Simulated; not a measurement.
# HfOs3F: what a guessed cell relaxes into

The task: take a trial cell of HfOs3F to zero force and stress.

Computed with an electronic-structure code (DFT PBE, scalar-relativistic, plane waves, PAW, unless a step's input says otherwise).

## (1) The system as given

It takes space group Pm-3m (No. 221, cubic). The conventional cell has a = 4.025 Å, b = 4.025 Å, c = 4.025 Å, α = 90.00°, β = 90.00°, γ = 90.00°. Hf (site symmetry m-3m) is surrounded by 12 Os at 2.85 Å. Around Os (site symmetry 4/mmm) lie 2 F at 2.01 Å. F (site symmetry m-3m) is surrounded by 6 Os at 2.01 Å.

Structure file:

```xyz
5
Lattice="4.0249 0.0000 0.0000 0.0000 4.0249 0.0000 0.0000 0.0000 4.0249" Properties=species:S:1:pos:R:3 pbc="T T T"
Hf    2.0125    2.0125    2.0125
Os    2.0125    0.0000    0.0000
Os    0.0000    2.0125    0.0000
Os    0.0000    0.0000    2.0125
F     0.0000    0.0000    0.0000
```

Recipe of the guess: species swapped into a database cell of RbCuBr3 (Pm-3m, No. 221), with Hf on the Rb sites, F on the Cu sites and Os on the Br sites. The dimensions are guesses.

## (2) A first look at the guess

input.yaml

```yaml
crystal:
  lattice:
    - [4.02494019, 0.0, 0.0]
    - [0.0, 4.02494019, 0.0]
    - [0.0, 0.0, 4.02494019]
  atoms:
    - { symbol: Hf, position: [0.5, 0.5, 0.5] }
    - { symbol: Os, position: [0.5, 0.0, 0.0], spin: 1.0 }
    - { symbol: Os, position: [0.0, 0.5, 0.0], spin: 1.0 }
    - { symbol: Os, position: [0.0, 0.0, 0.5], spin: 1.0 }
    - { symbol: F, position: [0.0, 0.0, 0.0] }
basis:
  ecutwfc: 420
kpoints:
  mp_grid: { grid: [4, 4, 4] }
hamiltonian:
  xc: pbe
scf:
  occupations: { method: gaussian, width: 0.1 }
  lower_state_search: "off"
output:
  forces: true
  stress: true
  eigenvalues: true
  populations: true
magnetization:
  spin_polarized: true
```

On the command line:

```bash
$ dft run input.yaml --threads 1 --pin off --max-ram 2560MiB --backend cpu --events-out ev --progress --plain --runs-dir out
```

Output, shortened:

```text
[...]
SCF converged after 17 iterations
Magnetization: -0.0000 μB (40.5000 up, 40.5000 down)
Absolute magnetization: 0.0000 μB (∫|ρ↑−ρ↓|, with the PAW one-centre terms)
Spin contamination: 0.0000 ħ² per cell (⟨S²⟩ above its minimum at these occupations)
Per-site moments (μB) at R_I (Å): [(5.609796590950892e-7, 1.1740007821654495), (-5.915658274429405e-7, 0.8301439141874999), (-5.915658276611193e-7, 0.8301439141874999), (-5.915658273262874e-7, 0.8301439141874999), (-9.141401285724189e-9, 0.8301439141874999)]
Free energy (F): -50674.593111 eV
[...]
E sigma→0 (E₀):  -50674.585868 eV
Entropy (-TS):   -0.014485 eV (-2.897 meV/atom)
Fermi energy:    25.001276 eV
[...]
--- Forces (eV/Å), atoms counted from 1 ---
  atom   1  Hf     0.00000000    -0.00000000     0.00000000
  atom   2  Os     0.00000000    -0.00000000    -0.00000000
  atom   3  Os     0.00000000    -0.00000000     0.00000000
  atom   4  Os     0.00000000    -0.00000000    -0.00000000
  atom   5  F     -0.00000000     0.00000000     0.00000000
[...]
--- Stress (GPa, compression-positive) ---
       47.680960       0.000000       0.000000
        0.000000      47.680960       0.000000
        0.000000       0.000000      47.680960
  P = ⅓ Tr σ = 47.6810 GPa (476.810 kbar)
--- Band table (eV; the first three rows and the last of 20) ---
[...]
--- Löwdin populations: 5 sites ---
  site symbol       q [e]    m [muB]
     0     Hf     26.1056     0.0000
     1     Os     15.7293    -0.0000
     2     Os     15.7293    -0.0000
     3     Os     15.7293    -0.0000
     4      F      7.2022    -0.0000
  spilling = 0.006225 (of n_electrons = 81.000000)
```

Wall time 7.7 s (1 thread of Arm Neoverse V2, shared host); peak memory 0.36 GiB.

Site by site:

| atom | Löwdin electrons |
| --- | --- |
| Hf1 | 26.11 |
| Os2 | 15.73 |
| Os3 | 15.73 |
| Os4 | 15.73 |
| F5 | 7.20 |

The Löwdin counts miss 0.50 of the 81 electrons, which the atomic orbitals do not span, so they are no charges.

From the probe: pressure 47.7 GPa, largest force 0.00 eV/Å, gap on this mesh none (metal). A guess like this is first relaxed loosely on the coarse mesh.

## (3) Rough relaxation on the coarse mesh

input.yaml: that of step 2 with these lines changed.

```diff
@@ -27 +27,6 @@
   spin_polarized: true
+relax:
+  adjacent_minimum: "off"
+  f_tol: 0.04
+  max_steps: 70
+  cell: { stress_tol: 0.4 }
```

On the command line:

```bash
$ dft run input.yaml --threads 1 --pin off --max-ram 2560MiB --backend cpu --events-out ev --progress --plain --runs-dir out
```

Output:

```text
Warning: RAYON_NUM_THREADS=1 ignored (pool sized by the plan → 1); use --threads N
Engine: dft, aarch64-unknown-linux-gnu
Pseudopotentials: kind: paw
Pseudopotential: Hf, paw, valence charge 26, recommended cutoff 420 eV (normal), Hf.paw
Pseudopotential: Os, paw, valence charge 16, recommended cutoff 420 eV (normal), Os.paw
Pseudopotential: F, paw, valence charge 7, recommended cutoff 420 eV (normal), F.paw
Functional definition: PBE
  parameter kappa = 0.804
  parameter beta = 0.06672455060314922
  exchange = pbe_x(kappa = kappa, mu = beta*pi^2/3)
  correlation = pbe_c(beta = beta)
Crystal: 5 atoms, lattice volume = 65.205 Å³
Basis set: ecut = 420 eV, 1309 PW (Γ), exchange–correlation on 54×54×54 points (8 copies of the dense FFT grid, shifted against one another)
Bands: 51, of which v1, the nominal top of the filled ones, is band 41 counted from 1 (40 counted from 0)
Symmetry: 48 space group operations
Space group: Pm-3m (ITA 221), of the structure as read, at distance tolerance 4.0e-5 Å
Magnetic group: BNS 221.92 (UNI 1594), of the structure as read, at distance tolerance 4.0e-5 Å
k-points: 10 of 64
Non-local potential: Hf, projectors of the file, l = 0: 3, l = 1: 2, l = 2: 2, l = 3: 3
Non-local potential: Os, projectors of the file, l = 0: 3, l = 1: 2, l = 2: 2, l = 3: 1
Non-local potential: F, projectors of the file, l = 0: 2, l = 1: 2, l = 2: 1
PAW form: soft (Blöchl's): semilocal exchange-correlation on the pseudo side does not see the compensation charge
PAW one-centre angular grid: Hf, 590 points (default); XC on 64 Gauss nodes
PAW one-centre angular grid: Os, 590 points (default); XC on 64 Gauss nodes
PAW one-centre angular grid: F, 110 points (default); XC on 64 Gauss nodes
Initial density: superposition of atomic densities (chi_scale 0.1, normalization cell, long waves kept (reshape's long-wave potential 0.04 eV rms))
Starting moments: Σ|m| = 3 μB on 3 of 5 sites
Initial wavefunctions: pseudopotential atomic-orbital guess
Functional: x = pbe(κ = 0.804, μ = 0.2195149727645171), c = pbe(β = 0.06672455060314922)
SCF iter   1: F=—  HF=-50720.024903 eV  |F-HF|=—  |Δ(HF+E_count)|=         —  Δρ=2.48e-1 (↑2.48e-1 ↓2.30e-1)  dr2=3.04e2  dr2_m=9.19e-1  M=0.831 μB ∫|m|=0.832 μB  β_m=0.30  ethr=3.10e-3  ⟨swp⟩=6.2  Hψ=3369  notcnv=0
preconditioner: auto → Resta (q_TF=auto, 2.829 Å⁻¹)  ε∞=6.9  [insulator: Δε(μ)=0.127 eV  Ē_g=13.228 eV  σ=0.100 eV  W_gap=0.60  n_scr=26 (ndim 8)  ℏωp=32.2 eV  f_vac=0.000  D(μ)=3.05/eV (n_scr^D=26)  ε∞_Penn≈6.9]
spin=Collinear: Resta preconditioning applied to the charge; magnetization (m = ρ↑ − ρ↓) channel mixes plain (no charge-response kernel on spin).
SCF iter   2: F=—  HF=-50679.572729 eV  |F-HF|=—  |Δ(HF+E_count)|=    4.05e1  Δρ=5.88e-2 (↑5.88e-2 ↓5.87e-2)  dr2=1.84e1  dr2_m=4.52e-1  M=0.683 μB ∫|m|=0.883 μB  β_m=0.30  ethr=3.10e-3  ⟨swp⟩=4.0  Hψ=2799  notcnv=0  defer=67
SCF iter   3: F=—  HF=-50675.939101 eV  |F-HF|=—  |Δ(HF+E_count)|=    3.63e0  Δρ=4.28e-2 (↑3.90e-2 ↓4.28e-2)  dr2=5.24e0  dr2_m=2.64e-1  M=0.559 μB ∫|m|=0.695 μB  β_m=0.30  ethr=3.10e-3  ⟨swp⟩=3.0  Hψ=1865  notcnv=0  defer=55
SCF iter   4: F=—  HF=-50674.735416 eV  |F-HF|=—  |Δ(HF+E_count)|=    1.20e0  Δρ=3.07e-2 (↑2.02e-2 ↓3.07e-2)  dr2=1.03e0  dr2_m=1.57e-1  M=0.437 μB ∫|m|=0.526 μB  β_m=0.30  ethr=3.10e-3  ⟨swp⟩=3.1  Hψ=2197  notcnv=0  defer=50
SCF iter   5: F=—  HF=-50674.563227 eV  |F-HF|=—  |Δ(HF+E_count)|=   1.72e-1  Δρ=1.64e-2 (↑1.42e-2 ↓1.64e-2)  dr2=9.23e-2  dr2_m=1.10e-1  M=0.248 μB ∫|m|=0.371 μB  β_m=0.30  ethr=1.27e-3  ⟨swp⟩=2.2  Hψ=1720  notcnv=0  defer=50
SCF iter   6: F=—  HF=-50674.573331 eV  |F-HF|=—  |Δ(HF+E_count)|=   1.01e-2  Δρ=1.11e-2 (↑1.11e-2 ↓1.05e-2)  dr2=2.32e-2  dr2_m=6.12e-2  M=0.215 μB ∫|m|=0.317 μB  β_m=0.30  ethr=1.14e-4  ⟨swp⟩=2.1  Hψ=1590  notcnv=0  defer=50
SCF iter   7: F=—  HF=-50674.577198 eV  |F-HF|=—  |Δ(HF+E_count)|=   3.87e-3  Δρ=7.92e-3 (↑7.92e-3 ↓7.76e-3)  dr2=5.01e-3  dr2_m=3.52e-2  M=0.182 μB ∫|m|=0.269 μB  β_m=0.30  ethr=2.87e-5  ⟨swp⟩=2.4  Hψ=1622  notcnv=0  defer=50
Mixer restart at iter 7: flushing history
spin-set hold released at iteration 7 (site moments contracting): the magnetisation degrees of freedom join the quasi-Newton model from the next iteration; the mixer history was flushed
SCF iter   8: F=—  HF=-50674.582315 eV  |F-HF|=—  |Δ(HF+E_count)|=   5.12e-3  Δρ=6.05e-3 (↑6.05e-3 ↓5.89e-3)  dr2=2.05e-3  dr2_m=2.07e-2  M=0.154 μB ∫|m|=0.228 μB  β_m=0.65  ethr=6.18e-6  ⟨swp⟩=2.0  Hψ=1215  notcnv=0  defer=50
SCF iter   9: F=—  HF=-50674.592421 eV  |F-HF|=—  |Δ(HF+E_count)|=   1.01e-2  Δρ=1.33e-3 (↑1.33e-3 ↓1.13e-3)  dr2=6.56e-4  dr2_m=6.83e-4  M=0.049 μB ∫|m|=0.076 μB  β_m=0.62  ethr=2.54e-6  ⟨swp⟩=2.0  Hψ=1723  notcnv=0  defer=50
SCF iter  10: F=—  HF=-50674.592671 eV  |F-HF|=—  |Δ(HF+E_count)|=   2.50e-4  Δρ=6.23e-4 (↑5.13e-4 ↓6.23e-4)  dr2=2.96e-5  dr2_m=1.84e-4  M=0.028 μB ∫|m|=0.045 μB  β_m=0.78  ethr=8.10e-7  ⟨swp⟩=2.1  Hψ=1503  notcnv=0  defer=50
SCF iter  11: F=—  HF=-50674.592905 eV  |F-HF|=—  |Δ(HF+E_count)|=   2.35e-4  Δρ=2.72e-4 (↑2.72e-4 ↓2.35e-4)  dr2=5.35e-5  dr2_m=2.52e-5  M=0.010 μB ∫|m|=0.017 μB  β_m=0.75  ethr=3.65e-8  ⟨swp⟩=2.5  Hψ=1849  notcnv=0  defer=50
SCF iter  12: F=—  HF=-50674.593105 eV  |F-HF|=—  |Δ(HF+E_count)|=   1.99e-4  Δρ=9.02e-5 (↑8.97e-5 ↓9.02e-5)  dr2=4.33e-6  dr2_m=2.96e-6  M=0.003 μB ∫|m|=0.005 μB  β_m=0.84  ethr=3.65e-8  ⟨swp⟩=2.0  Hψ=1717  notcnv=0  defer=50
SCF iter  13: F=—  HF=-50674.593110 eV  |F-HF|=—  |Δ(HF+E_count)|=   5.61e-6  Δρ=3.73e-5 (↑3.26e-5 ↓3.73e-5)  dr2=5.34e-7  dr2_m=5.97e-7  M=0.001 μB ∫|m|=0.002 μB  β_m=0.92  ethr=5.34e-9  ⟨swp⟩=2.0  Hψ=1718  notcnv=0  defer=50
SCF iter  14: F=—  HF=-50674.593111 eV  |F-HF|=—  |Δ(HF+E_count)|=   3.56e-7  Δρ=1.49e-5 (↑1.49e-5 ↓8.58e-6)  dr2=1.02e-7  dr2_m=6.86e-8  M=0.001 μB ∫|m|=0.001 μB  β_m=0.80  ethr=1.23e-10  ⟨swp⟩=10.6  Hψ=4618  notcnv=0
iter 15 did not close the SCF: its close was put off for a magnetic moment that had not settled (scf_convergence_deferred on its scf_iter line)
SCF iter  15: F=-50674.593111 eV  HF=-50674.593111 eV  |F-HF|=5.66e-9  |Δ(HF+E_count)|=   4.89e-8  Δρ=3.21e-6 (↑3.21e-6 ↓2.72e-6)  dr2=2.94e-9  dr2_m=4.39e-9  M=0.000 μB ∫|m|=0.000 μB  β_m=0.90  ethr=1.23e-10  ⟨swp⟩=4.0  Hψ=2941  notcnv=0
iter 16 did not close the SCF: its close was put off for a magnetic moment that had not settled (scf_convergence_deferred on its scf_iter line)
SCF iter  16: F=-50674.593111 eV  HF=-50674.593111 eV  |F-HF|=4.37e-11  |Δ(HF+E_count)|=   5.13e-9  Δρ=5.59e-7 (↑4.81e-7 ↓5.59e-7)  dr2=5.48e-11  dr2_m=1.48e-10  M=-0.000 μB ∫|m|=0.000 μB  β_m=0.95  ethr=3.63e-12  ⟨swp⟩=1.1  Hψ=2920  notcnv=0
SCF iter  17: F=-50674.593111 eV  HF=-50674.593111 eV  |F-HF|=7.28e-12  |Δ(HF+E_count)|=  1.67e-10  Δρ=6.27e-8 (↑5.80e-8 ↓6.27e-8)  dr2=1.54e-12  dr2_m=1.82e-12  M=-0.000 μB ∫|m|=0.000 μB  ethr=1.00e-12  ⟨swp⟩=1.1  Hψ=2560  notcnv=0
WARN: the starting moments were not kept: the SCF closed with an absolute magnetisation of 3.7e-6 μB, where they sum to 3 μB in size (3 sites). That is at most 0.1 of that sum. Measured as dr2_m measures the in/out step, that magnetisation stands 1.0e-12 eV from none, at or under the dr2_threshold of 1.0e-7 eV: it is no larger than a step whose dr2_m would equal this threshold. The system may hold no moment; this SCF shows only that its start led to no more than that. To try another start: raise the starting moments (crystal.atoms[].spin, magnetization.per_species, magnetization.initial_magnetization, or on a non-collinear deck that types none of these the spinor_matrix: blocks that start its atoms; where the total moment is fixed, keep their sum and leave initial_magnetization as it is; typed ones take the place of any that the run laid by itself, positive ones on a crystal's lanthanoids without a Hubbard term where scf.initial_density.shell_occupations: [] is typed) or, if the notice of its spin-set hold's release reads "site moments contracting" or "site moments show no strong build", lengthen the hold (scf.mixing.spin_hold: { on: { confirm: 4 } }). Each may lead to a state that holds a moment. A second SCF, from the converged charge density, with the starting moments and any scf.initial_density.shell_occupations laid on it anew, would have followed, and was not run: the deck does not ask for one (magnetization.retry_lost_moments is false, the default). To let it run, set magnetization.retry_lost_moments: true and run the deck again, where that key's refused combinations let it; where memory then withholds it, that run's warning says so.
SCF 1 converged in 17 iterations: F = -50674.593111 eV  dr2 = 1.54e-12
relax step   1: F+E_penalty+E_count = -50674.59311074 eV  Δ(F+E_penalty+E_count) = +0.000e0 eV  max|allowed force component| = 2.666e-29 eV/Å  Δτ_max = 0.0000 Å  P = +47.681 GPa  Ω = 65.205 Å³  (17 SCF iters, dr2 threshold 1.00e-7 eV, accepted)
[... from here on, the SCF cycles and remarks between the steps are left out ...]
relax step   2: F+E_penalty+E_count = -50675.95958907 eV  Δ(F+E_penalty+E_count) = -1.366e0 eV  max|allowed force component| = 2.458e-29 eV/Å  Δτ_max = 0.0000 Å  P = +1.933 GPa  Ω = 75.213 Å³  energy of the carried Pulay correction = -1.313e-2 eV  (12 SCF iters, dr2 threshold 5.00e-7 eV, accepted)
relax step   3: F+E_penalty+E_count = -50675.96257786 eV  Δ(F+E_penalty+E_count) = -2.989e-3 eV  max|allowed force component| = 7.531e-29 eV/Å  Δτ_max = 0.0000 Å  P = +0.416 GPa  Ω = 75.704 Å³  energy of the carried Pulay correction = -1.372e-2 eV  (10 SCF iters, dr2 threshold 5.00e-7 eV, accepted)
relax step   4: F+E_penalty+E_count = -50675.96259198 eV  Δ(F+E_penalty+E_count) = -1.412e-5 eV  max|allowed force component| = 1.168e-29 eV/Å  Δτ_max = 0.0000 Å  P = +0.005 GPa  Ω = 75.840 Å³  energy of the carried Pulay correction = -1.389e-2 eV  (9 SCF iters, dr2 threshold 4.33e-7 eV, accepted)
relax step   5: F+E_penalty+E_count = -50675.99623405 eV  Δ(F+E_penalty+E_count) = -3.364e-2 eV  max|allowed force component| = 6.206e-30 eV/Å  Δτ_max = 0.0000 Å  P = +0.766 GPa  Ω = 75.840 Å³  stress off target by 7.66e-1 GPa  SCF on the basis re-selected at this cell (its energy is not comparable with the rows above)  (6 SCF iters)
relax step   6: F+E_penalty+E_count = -50675.99653482 eV  Δ(F+E_penalty+E_count) = -3.008e-4 eV  max|allowed force component| = 3.894e-29 eV/Å  Δτ_max = 0.0000 Å  P = +0.039 GPa  Ω = 76.093 Å³  energy of the carried Pulay correction = -3.345e-4 eV  (9 SCF iters, dr2 threshold 5.00e-7 eV, accepted)
relax step   7: F+E_penalty+E_count = -50675.99712919 eV  Δ(F+E_penalty+E_count) = -5.944e-4 eV  max|allowed force component| = 1.168e-29 eV/Å  Δτ_max = 0.0000 Å  P = +0.038 GPa  Ω = 76.093 Å³  stress off target by 3.78e-2 GPa  SCF on the basis re-selected at this cell (its energy is not comparable with the rows above)  (4 SCF iters)
basis re-selected at this cell: Δ(F+E_penalty+E_count) = -5.944e-4 eV, ΔP = -0.001 GPa vs the last step (what re-selecting the basis moved, of the pressure what is left beyond the Pulay correction that the steps carried, after the strain that the cell walked since its last selection, with what the two solves' SCF thresholds leave and, on support functions, any second-order correction that the steps lacked; it is no measure of the basis error at this ecutwfc). This SCF's stress stands 3.78e-2 GPa from its target on what of the cell is left free (relax.cell.stress_tol is 4.00e-1 GPa) and its largest allowed force component is 1.17e-29 eV/Å (relax.f_tol is 4.00e-2 eV/Å): within both
SCF converged after 4 iterations
Magnetization: -0.0000 μB (40.5000 up, 40.5000 down)
Absolute magnetization: 0.0000 μB (∫|ρ↑−ρ↓|, with the PAW one-centre terms)
Spin contamination: 0.0000 ħ² per cell (⟨S²⟩ above its minimum at these occupations)
Per-site moments (μB) at R_I (Å): [(2.341366809713366e-6, 1.2360164349546974), (-4.3286159714022195e-6, 0.8739956028144878), (-4.328615970895674e-6, 0.8739956028144878), (-4.3286159713087545e-6, 0.8739956028144878), (-6.452635166598909e-7, 0.8739956028144878)]
Free energy (F): -50675.997129 eV
Harris-Foulkes:  -50675.997129 eV  (|F-HF|=5.38e-10)
Internal energy: -50675.977047 eV  (E = F + TS)
E sigma→0 (E₀):  -50675.987088 eV
Entropy (-TS):   -0.020082 eV (-4.016 meV/atom)
Fermi energy:    20.793681 eV
--- Per-component energies (eV) ---
  E_band       = -320.738599
  E_kinetic    = 2320.043098
  E_local      = -8394.243850  (includes V_loc(G=0)·N_el)
  E_nonlocal   = -1178.432196
  E_hartree    = 3708.227843
  E_xc         = -1176.057983
  E_vxc        = -1215.397912  (∫ρ·V_xc dr)
  E_paw        = -34162.088740  (= ΣΔE_a)
  E_vpaw       = 730.835007  (= ΣTr[D̂ρ^β])
  E_aug_tail   = 0.001635  (compensation charges beyond the density's cutoff)
  E_ewald      = -11793.426856
  E_smearing   = -0.020082  (= −TS)
  E_closure    = -0.000000  (closes the sum)
  Σ components = -50675.997129   (vs F -50675.997129, Δ=0.00e0)
--- Forces (eV/Å), atoms counted from 1 ---
  atom   1  Hf    -0.00000000    -0.00000000     0.00000000
  atom   2  Os     0.00000000    -0.00000000     0.00000000
  atom   3  Os     0.00000000     0.00000000    -0.00000000
  atom   4  Os    -0.00000000    -0.00000000     0.00000000
  atom   5  F     -0.00000000    -0.00000000    -0.00000000
  max |Σ_I F_I| component: 4.73e-30 eV/Å
--- Stress (GPa, compression-positive) ---
        0.037755       0.000000       0.000000
        0.000000       0.037755      -0.000000
        0.000000      -0.000000       0.037755
  P = ⅓ Tr σ = 0.0378 GPa (0.378 kbar)
--- Band table (eV; the first three rows and the last of 20) ---
  k-point 0 ↑: bands = ["-65.2781", "-65.2528", "-65.2528", "-41.0877", "-25.2388", "-25.2388", "-25.2388", "-24.4647", "-24.4647", "-24.4647", "-24.4479", "-24.4479", "-24.4479", "-9.7068", "-9.7068", "-9.7068", "-8.7968", "8.9465", "8.9465", "8.9465", "8.9473", "8.9473", "8.9473", "8.9537", "10.1470", "10.1470", "10.1470", "12.9608", "15.8696", "15.8696", "15.8944", "15.8944", "15.8944", "19.1249", "19.1249", "19.1249", "19.3513", "20.0834", "20.0834", "22.2054", "22.2054", "22.2054", "22.2774", "23.7366", "23.7366", "23.7366", "24.3612", "24.3612", "26.1559", "26.1559", "26.1559"]
[... 3 lines left out ...]
--- Relaxed structure (5 steps of the walk, 5 accepted, 2 SCFs on fresh bases) ---
  F+E_penalty+E_count = -50675.99712919 eV   max|allowed force component| = 1.168e-29 eV/Å   (the final SCF, on the basis selected at the relaxed cell)
  cell:  # Å, volume = 76.0932 Å³
    - [4.237554437888425, 8.907425992790966e-34, 1.5407439555097887e-33]
    - [1.9179052362856225e-33, 4.237554437888425, 0.0]
    - [1.5407439555097887e-33, 0.0, 4.237554437888425]
  atoms:
    - { symbol: Hf, position: [0.5, 0.5, 0.5] }
    - { symbol: Os, position: [0.5, 4.485928331039798e-37, 9.96872962234882e-38] }
    - { symbol: Os, position: [-2.193120517427816e-36, 0.5, -3.987491849482159e-37] }
    - { symbol: Os, position: [3.28968077597396e-36, 1.4454657955352461e-36, 0.5] }
    - { symbol: F, position: [-6.97811073571478e-37, -1.794371332233153e-36, 9.96872962415872e-38] }
--- Löwdin populations: 5 sites ---
  site symbol       q [e]    m [muB]
     0     Hf     25.9193     0.0000
     1     Os     15.7498    -0.0000
     2     Os     15.7498    -0.0000
     3     Os     15.7498    -0.0000
     4      F      7.2678    -0.0000
  spilling = 0.006956 (of n_electrons = 81.000000)
```

Run time: 37 s. Hardware: 1 thread of Arm Neoverse V2, shared host; peak memory 0.39 GiB.

Step by step:

```
step  E - E(step 1) (eV/cell)  largest force component (eV/Å)  pressure (GPa)  volume (Å³)
   1                   0.0000                          0.0000           47.68        65.20
   2                  -1.3665                          0.0000            1.93        75.21
   3                  -1.3695                          0.0000            0.42        75.70
   4                  -1.3695                          0.0000            0.01        75.84
   5                  -1.4031                          0.0000            0.77        75.84
   6                  -1.4034                          0.0000            0.04        76.09
   7                  -1.4040                          0.0000            0.04        76.09
```

Step 1 is the start. Steps 5, 7 each repeat the geometry before them on a plane-wave basis chosen anew, so the energy can jump there without any move.

|  | before | after | change |
| --- | --- | --- | --- |
| a (Å) | 4.025 | 4.238 | +5.3 % |
| b (Å) | 4.025 | 4.238 | +5.3 % |
| c (Å) | 4.025 | 4.238 | +5.3 % |
| volume (Å³/atom) | 13.04 | 15.22 | +16.7 % |
| shortest distance (Å) | 2.012 | 2.119 | +5.3 % |
| space group (0.01 Å) | Pm-3m | Pm-3m | same |

Forces and stress were held to the start's 48 operations: a distortion of lower symmetry was not tested.

Site by site:

| atom | Löwdin electrons |
| --- | --- |
| Hf1 | 25.92 |
| Os2 | 15.75 |
| Os3 | 15.75 |
| Os4 | 15.75 |
| F5 | 7.27 |

The Löwdin counts miss 0.56 of the 81 electrons, which the atomic orbitals do not span, so they are no charges.

[end of part 1 of 2]
